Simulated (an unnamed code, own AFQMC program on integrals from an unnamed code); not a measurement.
**WCl (quartet): AFQMC on the coupled-cluster ladder at distance W1–Cl2 = 4.178 Å, def2-SVP**

How near does AFQMC come to the top of the ladder for WCl (quartet)?

Program: unnamed code, Gaussian basis, and an in-house AFQMC program on its integrals; all values are calculated. Level of theory: def2-SVP, frozen cores. These are calculated values, not measurements.

The runs, in order: PBE (unrestricted); r2SCAN (unrestricted); PBE0 (unrestricted); B3LYP (unrestricted); wB97M-V (unrestricted); B2PLYP (unrestricted); CCSD(T) on UHF; CCSDT(Q) on UHF; Phaseless AFQMC, CISD trial on UHF; Phaseless AFQMC, single-determinant trial on UHF; Phaseless AFQMC, CISD trial on ROHF; Phaseless AFQMC, single-determinant trial on ROHF.

8 further runs of the same task are left out: 2 for a known fault of the program, 6 that didn't finish. Runs told in other sessions of the task aren't counted.

### Step 1. The system

The geometry derives from a PBE0/def2-TZVP stationary point (not a proven minimum). One bond is set to the value named and the two fragments are kept rigid. No spin-orbit coupling is included. Elements past krypton take def2 core potentials.

2 atoms, charge 0, spin multiplicity 4.

Atoms are counted from 1 here; the program's logs count them from 0.

No contacts short enough for the rule that draws bonds.

### Step 2. PBE (unrestricted)

File in.yaml:

```yaml
crystal:
  periodic: [false, false, false]
  atoms:
    - {symbol: W, position_ang: [0.000000, 0.000000, 0.000000]}
    - {symbol: Cl, position_ang: [0.000000, 0.000000, 4.178000]}
basis:
  gaussian: {orbitals: def2-SVP}
magnetization: {spin_polarized: true, initial_magnetization: 3}
hamiltonian: {xc: {name: PBE}}
output: {orbitals: {seedname: orbitals}}
```

Started as:

```bash
$ dft run in.yaml --threads 1 --pin off --events-out ev --progress --plain --max-ram 1382MiB
```

Output, cut to the lines that bear on the results:

```text
Functional definition: PBE
  name "PBE"
  cite "Perdew, Burke & Ernzerhof, Phys. Rev. Lett. 77, 3865 (1996) doi:10.1103/PhysRevLett.77.3865"
  parent pbe
[...]
502 factors; their error is unknown
[...]
mean field -14333.94775644 eV, -526.7628641504 hartree, gradient 9.2e-6 eV, S^2 5.012921; 26 other end points of the search recorded, 0 dependent functions left out
reference -14333.94778974 eV, -526.7628653741 hartree; 17, 14 occupied and 33, 36 virtual orbitals, 502 factors
Total energy: -14333.94778974 eV, -526.7628653741 hartree
```

Run time: 22 s. Hardware: 1 thread of Intel Xeon 6975P-C (Granite Rapids), shared host.

From the report: ⟨S²⟩ of the determinant 5.013 (pure quartet: 3.75). The determinant of PBE (⟨S²⟩ 5.01) is far from a pure spin state, so its energy mixes those of several spin states; that is harmless only where they are near-degenerate.

### Step 3. r2SCAN (unrestricted)

Edit in.yaml of step 2 so:

```diff
@@ -8,3 +8,2 @@
 magnetization: {spin_polarized: true, initial_magnetization: 3}
-hamiltonian: {xc: {name: PBE}}
-output: {orbitals: {seedname: orbitals}}
+hamiltonian: {xc: {name: r2SCAN}}
```

Same command.

Output, cut to the lines that bear on the results:

```text
Functional definition: r2SCAN
  name "r2SCAN"
  cite "Furness, Kaplan, Ning, Perdew & Sun, J. Phys. Chem. Lett. 11, 8208 (2020) doi:10.1021/acs.jpclett.0c02405"
  cite "Furness, Kaplan, Ning, Perdew & Sun, J. Phys. Chem. Lett. 11, 9248 (2020) doi:10.1021/acs.jpclett.0c03077"
  parent r2scan
[...]
502 factors; their error is unknown
[...]
mean field -14338.49902722 eV, -526.9301202667 hartree, gradient 2.7e-6 eV, S^2 5.182380; 26 other end points of the search recorded, 0 dependent functions left out
reference -14338.49904472 eV, -526.9301209096 hartree; 17, 14 occupied and 33, 36 virtual orbitals, 502 factors
Total energy: -14338.49904472 eV, -526.9301209096 hartree
```

Run time: 55 s. Hardware: 1 thread of Intel Xeon 6975P-C (Granite Rapids), shared host.

From the report: ⟨S²⟩ of the determinant 5.182 (pure quartet: 3.75). The determinant of r2SCAN (⟨S²⟩ 5.18) is far from a pure spin state, so its energy mixes those of several spin states; that is harmless only where they are near-degenerate.

### Step 4. PBE0 (unrestricted)

Edit in.yaml of step 3 so:

```diff
@@ -8,2 +8,3 @@
 magnetization: {spin_polarized: true, initial_magnetization: 3}
-hamiltonian: {xc: {name: r2SCAN}}
+hamiltonian: {xc: {name: PBE0}}
+output: {orbitals: {seedname: orbitals}}
```

Same command.

Output, cut to the lines that bear on the results:

```text
Functional definition: PBE0
  name "PBE0"
  cite "Adamo & Barone, J. Chem. Phys. 110, 6158 (1999) doi:10.1063/1.478522"
  cite "Perdew, Burke & Ernzerhof, Phys. Rev. Lett. 77, 3865 (1996) doi:10.1103/PhysRevLett.77.3865"
  parent pbe
[...]
475 factors; integrals over basis functions are off by at most 3.5e-4 eV
[...]
mean field -14333.70742033 eV, -526.7540319615 hartree, gradient 9.3e-6 eV, S^2 5.060941; 21 other end points of the search recorded, 0 dependent functions left out
reference -14333.70744509 eV, -526.7540328713 hartree; 17, 14 occupied and 33, 36 virtual orbitals, 475 factors
Total energy: -14333.70744509 eV, -526.7540328713 hartree
```

Run time: 19 s. Hardware: 1 thread of Intel Xeon 6975P-C (Granite Rapids), shared host.

From the report: ⟨S²⟩ of the determinant 5.061 (pure quartet: 3.75). The determinant of PBE0 (⟨S²⟩ 5.06) is far from a pure spin state, so its energy mixes those of several spin states; that is harmless only where they are near-degenerate.

### Step 5. B3LYP (unrestricted)

Edit in.yaml of step 4 so:

```diff
@@ -8,3 +8,2 @@
 magnetization: {spin_polarized: true, initial_magnetization: 3}
-hamiltonian: {xc: {name: PBE0}}
-output: {orbitals: {seedname: orbitals}}
+hamiltonian: {xc: {name: B3LYP}}
```

Launched as before.

Output, cut to the lines that bear on the results:

```text
Functional definition: B3LYP
  name "B3LYP"
  cite "Stephens, Devlin, Chabalowski & Frisch, J. Phys. Chem. 98, 11623 (1994) doi:10.1021/j100096a001"
  cite "Becke, Phys. Rev. A 38, 3098 (1988) doi:10.1103/PhysRevA.38.3098"
  cite "Lee, Yang & Parr, Phys. Rev. B 37, 785 (1988) doi:10.1103/PhysRevB.37.785"
  cite "Vosko, Wilk & Nusair, Can. J. Phys. 58, 1200 (1980) doi:10.1139/p80-159"
[...]
475 factors; integrals over basis functions are off by at most 3.5e-4 eV
[...]
mean field -14339.29864430 eV, -526.9595056524 hartree, gradient 2.2e-6 eV, S^2 4.858502; 20 other end points of the search recorded, 0 dependent functions left out
reference -14339.29884383 eV, -526.9595129850 hartree; 17, 14 occupied and 33, 36 virtual orbitals, 475 factors
Total energy: -14339.29884383 eV, -526.9595129850 hartree
```

Wall time 19 s (1 thread of Intel Xeon 6975P-C (Granite Rapids), shared host).

From the report: ⟨S²⟩ of the determinant 4.859 (pure quartet: 3.75). The determinant of B3LYP (⟨S²⟩ 4.86) is far from a pure spin state, so its energy mixes those of several spin states; that is harmless only where they are near-degenerate.

### Step 6. wB97M-V (unrestricted)

Edit in.yaml of step 5 so:

```diff
@@ -8,2 +8,3 @@
 magnetization: {spin_polarized: true, initial_magnetization: 3}
-hamiltonian: {xc: {name: B3LYP}}
+hamiltonian: {xc: {name: wB97M-V}}
+output: {orbitals: {seedname: orbitals}}
```

Same command.

Output, cut to the lines that bear on the results:

```text
Functional definition: wB97M-V
  name "wB97M-V"
  cite "Mardirossian & Head-Gordon, J. Chem. Phys. 144, 214110 (2016) doi:10.1063/1.4952647"
  cite "Becke, J. Chem. Phys. 107, 8554 (1997) doi:10.1063/1.475007"
  cite "Vydrov & Van Voorhis, J. Chem. Phys. 133, 244103 (2010) doi:10.1063/1.3521275"
  # Of w^i u^j: cxij and so on, Table III.
[...]
  gx(w, u) = 1 - cx + cx01*u + cx10*w
  gss(w, u) = css00 + css04*u^4 + css10*w + css20*w^2 + css43*w^4*u^3
  gos(w, u) = cos00 + cos10*w + (cos20 + cos21*u)*w^2 + (cos60 + cos61*u)*w^6
[...]
      + integral(e_c_pw_mod_opposite_spin*gos(b97_w_opposite, b97_u_opposite)) + vv10(b, c)
475 factors; integrals over basis functions are off by at most 3.5e-4 eV
110 factors; integrals over basis functions are off by at most 7.9e-4 eV
[...]
mean field -14335.02362007 eV, -526.8024014097 hartree, gradient 5.4e-6 eV, S^2 4.803206; 18 other end points of the search recorded, 0 dependent functions left out
reference -14335.02365664 eV, -526.8024027536 hartree; 17, 14 occupied and 33, 36 virtual orbitals, 475 factors
Total energy: -14335.02365664 eV, -526.8024027536 hartree
```

Run time: 2.1 min. Hardware: 1 thread of Intel Xeon 6975P-C (Granite Rapids), shared host; peak memory 0.29 GiB.

From the report: ⟨S²⟩ of the determinant 4.803 (pure quartet: 3.75). The determinant of wB97M-V (⟨S²⟩ 4.80) is far from a pure spin state, so its energy mixes those of several spin states; that is harmless only where they are near-degenerate.

### Step 7. B2PLYP (unrestricted)

Edit in.yaml of step 6 so:

```diff
@@ -8,3 +8,3 @@
 magnetization: {spin_polarized: true, initial_magnetization: 3}
-hamiltonian: {xc: {name: wB97M-V}}
-output: {orbitals: {seedname: orbitals}}
+hamiltonian: {xc: {name: B2PLYP}}
+correlation: {electrons: outside_noble_gas}
```

The command is unchanged.

Output, cut to the lines that bear on the results:

```text
Functional definition: B2PLYP
  name "B2PLYP"
  cite "Grimme, J. Chem. Phys. 124, 034108 (2006) doi:10.1063/1.2148954"
  cite "Becke, Phys. Rev. A 38, 3098 (1988) doi:10.1103/PhysRevA.38.3098"
  cite "Lee, Yang & Parr, Phys. Rev. B 37, 785 (1988) doi:10.1103/PhysRevB.37.785"
[...]
475 factors; integrals over basis functions are off by at most 3.5e-4 eV
[...]
mean field -14326.91287755 eV, -526.5043371195 hartree, gradient 5.7e-10 eV, S^2 4.930069; 16 other end points of the search recorded, 0 dependent functions left out
9 core orbitals not correlated: weight in the atoms' cores, before any rotation towards them, 1.000 or more for the frozen orbitals, at most 0.000 for the correlated occupied ones
reference -14326.91300334 eV, -526.5043417423 hartree; 8, 5 occupied and 33, 36 virtual orbitals, 475 factors
second order -5.95690789 eV of doubles, -0.00000000 eV of singles
Total energy: -14328.52136847 eV, -526.5634480707 hartree
```

Wall time 25 s (1 thread of Intel Xeon 6975P-C (Granite Rapids), shared host).

From the report: ⟨S²⟩ of the determinant 4.930 (pure quartet: 3.75). The determinant of B2PLYP (⟨S²⟩ 4.93) is far from a pure spin state, so its energy mixes those of several spin states; that is harmless only where they are near-degenerate.

### Step 8. CCSD(T) on UHF

Edit in.yaml of step 7 so:

```diff
@@ -8,3 +8,2 @@
 magnetization: {spin_polarized: true, initial_magnetization: 3}
-hamiltonian: {xc: {name: B2PLYP}}
-correlation: {electrons: outside_noble_gas}
+correlation: {method: ccsd_t, electrons: outside_noble_gas, hamiltonian_folder: ham}
```

Same command.

Output, cut to the lines that bear on the results:

```text
Functional definition: HF
  name "HF"
  cite "Fock, Z. Phys. 61, 126 (1930) doi:10.1007/BF01340294"
  parent pbe
[...]
475 factors; integrals over basis functions are off by at most 3.5e-4 eV
[...]
mean field -14303.26088431 eV, -525.6351424001 hartree, gradient 4.2e-10 eV, S^2 5.015469; 59 other end points of the search recorded, 0 dependent functions left out
determinant -14303.26088431 eV, -525.6351424001 hartree, with singles and doubles -14308.82775746 eV, -525.8397212148 hartree
determinant -14303.25094926 eV, -525.6347772937 hartree, with singles and doubles -14308.80426307 eV, -525.8388578118 hartree
determinant -14303.25077588 eV, -525.6347709219 hartree, with singles and doubles -14308.80416881 eV, -525.8388543480 hartree
determinant -14303.24870406 eV, -525.6346947839 hartree, with singles and doubles -14308.80450363 eV, -525.8388666524 hartree
[...]
determinant -14303.17080434 eV, -525.6318320222 hartree, with singles and doubles -14308.77948684 eV, -525.8379473022 hartree
determinant -14303.16611316 eV, -525.6316596244 hartree, with singles and doubles -14308.76055135 eV, -525.8372514360 hartree
determinant -14303.16297561 eV, -525.6315443217 hartree, with singles and doubles -14308.75698260 eV, -525.8371202867 hartree
determinant -14303.16086837 eV, -525.6314668818 hartree, with singles and doubles -14308.79012339 eV, -525.8383381884 hartree
9 core orbitals not correlated: weight in the atoms' cores, before any rotation towards them, 1.000 or more for the frozen orbitals, at most 0.000 for the correlated occupied ones
reference -14303.26088431 eV, -525.6351424001 hartree; 8, 5 occupied and 33, 36 virtual orbitals, 475 factors
second order -4.76704999 eV of doubles, -0.00000000 eV of singles
cycle   1  -5.59790839 eV  change    7.6e-7 eV  update   3.9e-6
perturbative correction -0.14018861 eV, -0.0051518364 hartree
Total energy: -14308.99898131 eV, -525.8460135753 hartree
```

Wall time 46 s (1 thread of Intel Xeon 6975P-C (Granite Rapids), shared host).

From the report: ⟨S²⟩ of the determinant 5.015 (pure quartet: 3.75); correlation -5.7381 eV; T1 0.034; largest double amplitude 0.13. The determinant of CCSD(T) (⟨S²⟩ 5.02) is far from a pure spin state, so its energy mixes those of several spin states; high orders of coupled cluster remove much of that, low ones don't.

This run also writes the integrals to the folder ham.

### Step 9. CCSDT(Q) on UHF

Edit in.yaml of step 8 so:

```diff
@@ -8,2 +8,2 @@
 magnetization: {spin_polarized: true, initial_magnetization: 3}
-correlation: {method: ccsd_t, electrons: outside_noble_gas, hamiltonian_folder: ham}
+correlation: {method: ccsdt_q, electrons: outside_noble_gas}
```

The command is unchanged.

Output, cut to the lines that bear on the results:

```text
Functional definition: HF
  name "HF"
  cite "Fock, Z. Phys. 61, 126 (1930) doi:10.1007/BF01340294"
  parent pbe
[...]
812 factors; integrals over basis functions are off by at most 1.6e-7 eV
[...]
mean field -14303.26095399 eV, -525.6351449606 hartree, gradient 2.5e-10 eV, S^2 5.015465; 53 other end points of the search recorded, 0 dependent functions left out
determinant -14303.26095399 eV, -525.6351449606 hartree, with singles and doubles -14308.82782201 eV, -525.8397235871 hartree
determinant -14303.26094189 eV, -525.6351445160 hartree, with singles and doubles -14308.82780744 eV, -525.8397230515 hartree
determinant -14303.25103651 eV, -525.6347805001 hartree, with singles and doubles -14308.80434592 eV, -525.8388608568 hartree
determinant -14303.25086269 eV, -525.6347741124 hartree, with singles and doubles -14308.80425131 eV, -525.8388573797 hartree
[...]
determinant -14303.16619935 eV, -525.6316627920 hartree, with singles and doubles -14308.76063488 eV, -525.8372545054 hartree
determinant -14303.16306276 eV, -525.6315475244 hartree, with singles and doubles -14308.75706737 eV, -525.8371234019 hartree
determinant -14303.16094409 eV, -525.6314696645 hartree, with singles and doubles -14308.79012011 eV, -525.8383380679 hartree
9 core orbitals not correlated: weight in the atoms' cores, before any rotation towards them, 1.000 or more for the frozen orbitals, at most 0.000 for the correlated occupied ones
reference -14303.26095399 eV, -525.6351449606 hartree; 8, 5 occupied and 33, 36 virtual orbitals, 812 factors
second order -4.76705539 eV of doubles, -0.00000000 eV of singles
cycle   1  -5.34441810 eV  change   -5.8e-1 eV  update   6.7e-2
[...]
cycle 144  -5.66566107 eV  change   -6.1e-9 eV  update   1.4e-6
perturbative correction -0.01029225 eV, -0.0003782332 hartree
Total energy: -14308.93690731 eV, -525.8437323977 hartree
```

Run time: 3.5 min. Hardware: 1 thread of Intel Xeon 6975P-C (Granite Rapids), shared host; peak memory 0.78 GiB.

From the report: ⟨S²⟩ of the determinant 5.015 (pure quartet: 3.75); correlation -5.6760 eV; T1 0.060; largest double amplitude 0.15. The determinant of CCSDT(Q) (⟨S²⟩ 5.02) is far from a pure spin state, so its energy mixes those of several spin states; high orders of coupled cluster remove much of that, low ones don't.

### Step 10. Phaseless AFQMC, CISD trial on UHF

It reads the integrals that the CCSD(T) run on this determinant wrote.

Started as:

```bash
$ afqmc ham --method phaseless --trial cisd --walkers 60 --populations 1 --least-time 40 --time-step 0.005 --steps-per-block 50 --equilibration-blocks 40 --max-blocks 300 --target-error 0.00086 --factor-cut 1e-05 --start spin_pure --seed 3155 --release-times 0.24,0.6,1.2,1.8,2.6 --release-step 0.04 --release-every 4 --taylor-order 6
```

Output:

```text
orbitals 41  electrons 8 5  factors 296 of 475
reference energy -525.63514240 Eh
CCSD correlation -0.20571957 Eh in 31 cycles, weight of the determinant in the CISD state 0.8210
energy of the start -525.844670 Eh
 block  time / (1/Eh)  mean weight  energy / Eh
     1     0.250  1.0000  -525.839651
     2     0.500  1.0004  -525.839935
     3     0.750  0.9999  -525.840212
     4     1.000  1.0008  -525.841268
     5     1.250  1.0000  -525.842051
     6     1.500  0.9999  -525.842264
     7     1.750  1.0024  -525.842445
     8     2.000  0.9998  -525.842192
     9     2.250  1.0017  -525.842999
    10     2.500  1.0008  -525.844104
    11     2.750  0.9999  -525.845890
    16     4.000  1.0000  -525.846925
    21     5.250  0.9985  -525.843660
    26     6.500  1.0014  -525.843185
    31     7.750  0.9975  -525.847994
    36     9.000  1.0005  -525.843080
    41    10.250  1.0012  -525.841234
    46    11.500  0.9998  -525.848166
    51    12.750  1.0002  -525.847157
    56    14.000  1.0032  -525.840395
    61    15.250  0.9992  -525.841194
    66    16.500  1.0004  -525.838848
    71    17.750  1.0017  -525.839902
    76    19.000  1.0010  -525.841004
    81    20.250  1.0016  -525.845179
    86    21.500  1.0012  -525.836935
    91    22.750  1.0015  -525.841707
    96    24.000  1.0010  -525.839661
   101    25.250  1.0037  -525.839261
   106    26.500  1.0027  -525.844459
   111    27.750  1.0015  -525.837008
   116    29.000  1.0013  -525.842924
   121    30.250  1.0024  -525.837324
   126    31.500  1.0010  -525.841463
   131    32.750  1.0022  -525.839427
   136    34.000  0.9994  -525.840302
   141    35.250  1.0014  -525.837413
   146    36.500  1.0006  -525.838909
   151    37.750  0.9996  -525.838774
   156    39.000  0.9983  -525.837526
   161    40.250  0.9994  -525.840368
   166    41.500  1.0003  -525.841416
   171    42.750  1.0028  -525.846158
   176    44.000  0.9981  -525.834996
   181    45.250  1.0020  -525.838970
   186    46.500  0.9823  -525.840617
   191    47.750  1.0012  -525.833373
   196    49.000  1.0012  -525.842262
blocks merged  error / Eh  count
     1  0.000306  160
     2  0.000373  80
     4  0.000411  40
     8  0.000457  20
    16  0.000562  10
released: time / (1/Eh)  energy / Eh  error  mean overlap
  0.24  -525.840853  0.000692  0.9966
  0.60  -525.841231  0.000583  1.0226
  1.20  -525.842489  0.000891  1.0150
  1.80  -525.841694  0.001217  1.0004
  2.60  -525.841608  0.001443  1.0417
energy -525.841004 +/- 0.000457 Eh
```

Energy -14308.8627 ± 0.0124 eV. Caveats: constraint bias not in the error. The error still grows with block length (0.0112 to 0.0153 eV), so the bar may be too small.

### Step 11. Phaseless AFQMC, single-determinant trial on UHF

It reads the integrals that the CCSD(T) run on this determinant wrote.

Started as:

```bash
$ afqmc ham --method phaseless --trial hf --walkers 120 --populations 1 --least-time 40 --time-step 0.005 --steps-per-block 20 --equilibration-blocks 160 --max-blocks 600 --target-error 0.00258 --factor-cut 1e-05 --start spin_pure --seed 7313 --taylor-order 6
```

Output:

```text
orbitals 41  electrons 8 5  factors 296 of 475
reference energy -525.63514240 Eh
CCSD correlation -0.20571957 Eh in 31 cycles, weight of the determinant in the CISD state 0.8210
energy of the start -525.636125 Eh
 block  time / (1/Eh)  mean weight  energy / Eh
     1     0.100  1.0012  -525.679797
     2     0.200  1.0015  -525.708381
     3     0.300  1.0009  -525.732098
     4     0.400  1.0008  -525.748898
     5     0.500  1.0006  -525.761180
     6     0.600  1.0029  -525.778504
     7     0.700  0.9995  -525.790315
     8     0.800  1.0012  -525.807200
     9     0.900  0.9998  -525.817142
    10     1.000  1.0010  -525.837708
    15     1.500  1.0006  -525.828070
    29     2.900  1.0003  -525.831241
    43     4.300  0.9997  -525.843596
    57     5.700  1.0003  -525.839132
    71     7.100  0.9991  -525.850252
    85     8.500  1.0000  -525.819460
    99     9.900  0.9992  -525.835254
   113    11.300  1.0010  -525.832200
   127    12.700  1.0003  -525.851462
   141    14.100  0.9991  -525.845250
   155    15.500  1.0007  -525.841914
   169    16.900  0.9995  -525.841757
   183    18.300  1.0011  -525.837632
   197    19.700  1.0013  -525.836681
   211    21.100  1.0023  -525.869408
   225    22.500  1.0009  -525.816592
   239    23.900  1.0014  -525.862272
   253    25.300  0.9997  -525.819188
   267    26.700  1.0003  -525.843075
   281    28.100  1.0023  -525.830720
   295    29.500  1.0014  -525.817318
   309    30.900  1.0008  -525.836418
   323    32.300  1.0007  -525.839087
   337    33.700  0.9989  -525.833564
   351    35.100  0.9975  -525.861653
   365    36.500  1.0005  -525.830846
   379    37.900  0.9986  -525.877494
   393    39.300  1.0016  -525.855701
   407    40.700  1.0012  -525.845566
   421    42.100  0.9985  -525.854219
   435    43.500  1.0000  -525.827724
   449    44.900  1.0015  -525.833719
   463    46.300  0.9964  -525.833694
   477    47.700  0.9988  -525.861480
   491    49.100  1.0022  -525.861660
   505    50.500  1.0018  -525.820375
   519    51.900  1.0019  -525.848923
   533    53.300  1.0015  -525.846796
   547    54.700  1.0014  -525.842275
blocks merged  error / Eh  count
     1  0.000687  400
     2  0.000902  200
     4  0.001150  100
     8  0.001289  50
    16  0.001455  25
    32  0.001823  12
energy -525.837325 +/- 0.001455 Eh
```

Energy -14308.7626 ± 0.0396 eV. Caveats: constraint bias not in the error. The error still grows with block length (0.0351 to 0.0496 eV), so the bar may be too small.

(Continued in part 2 of 2.)
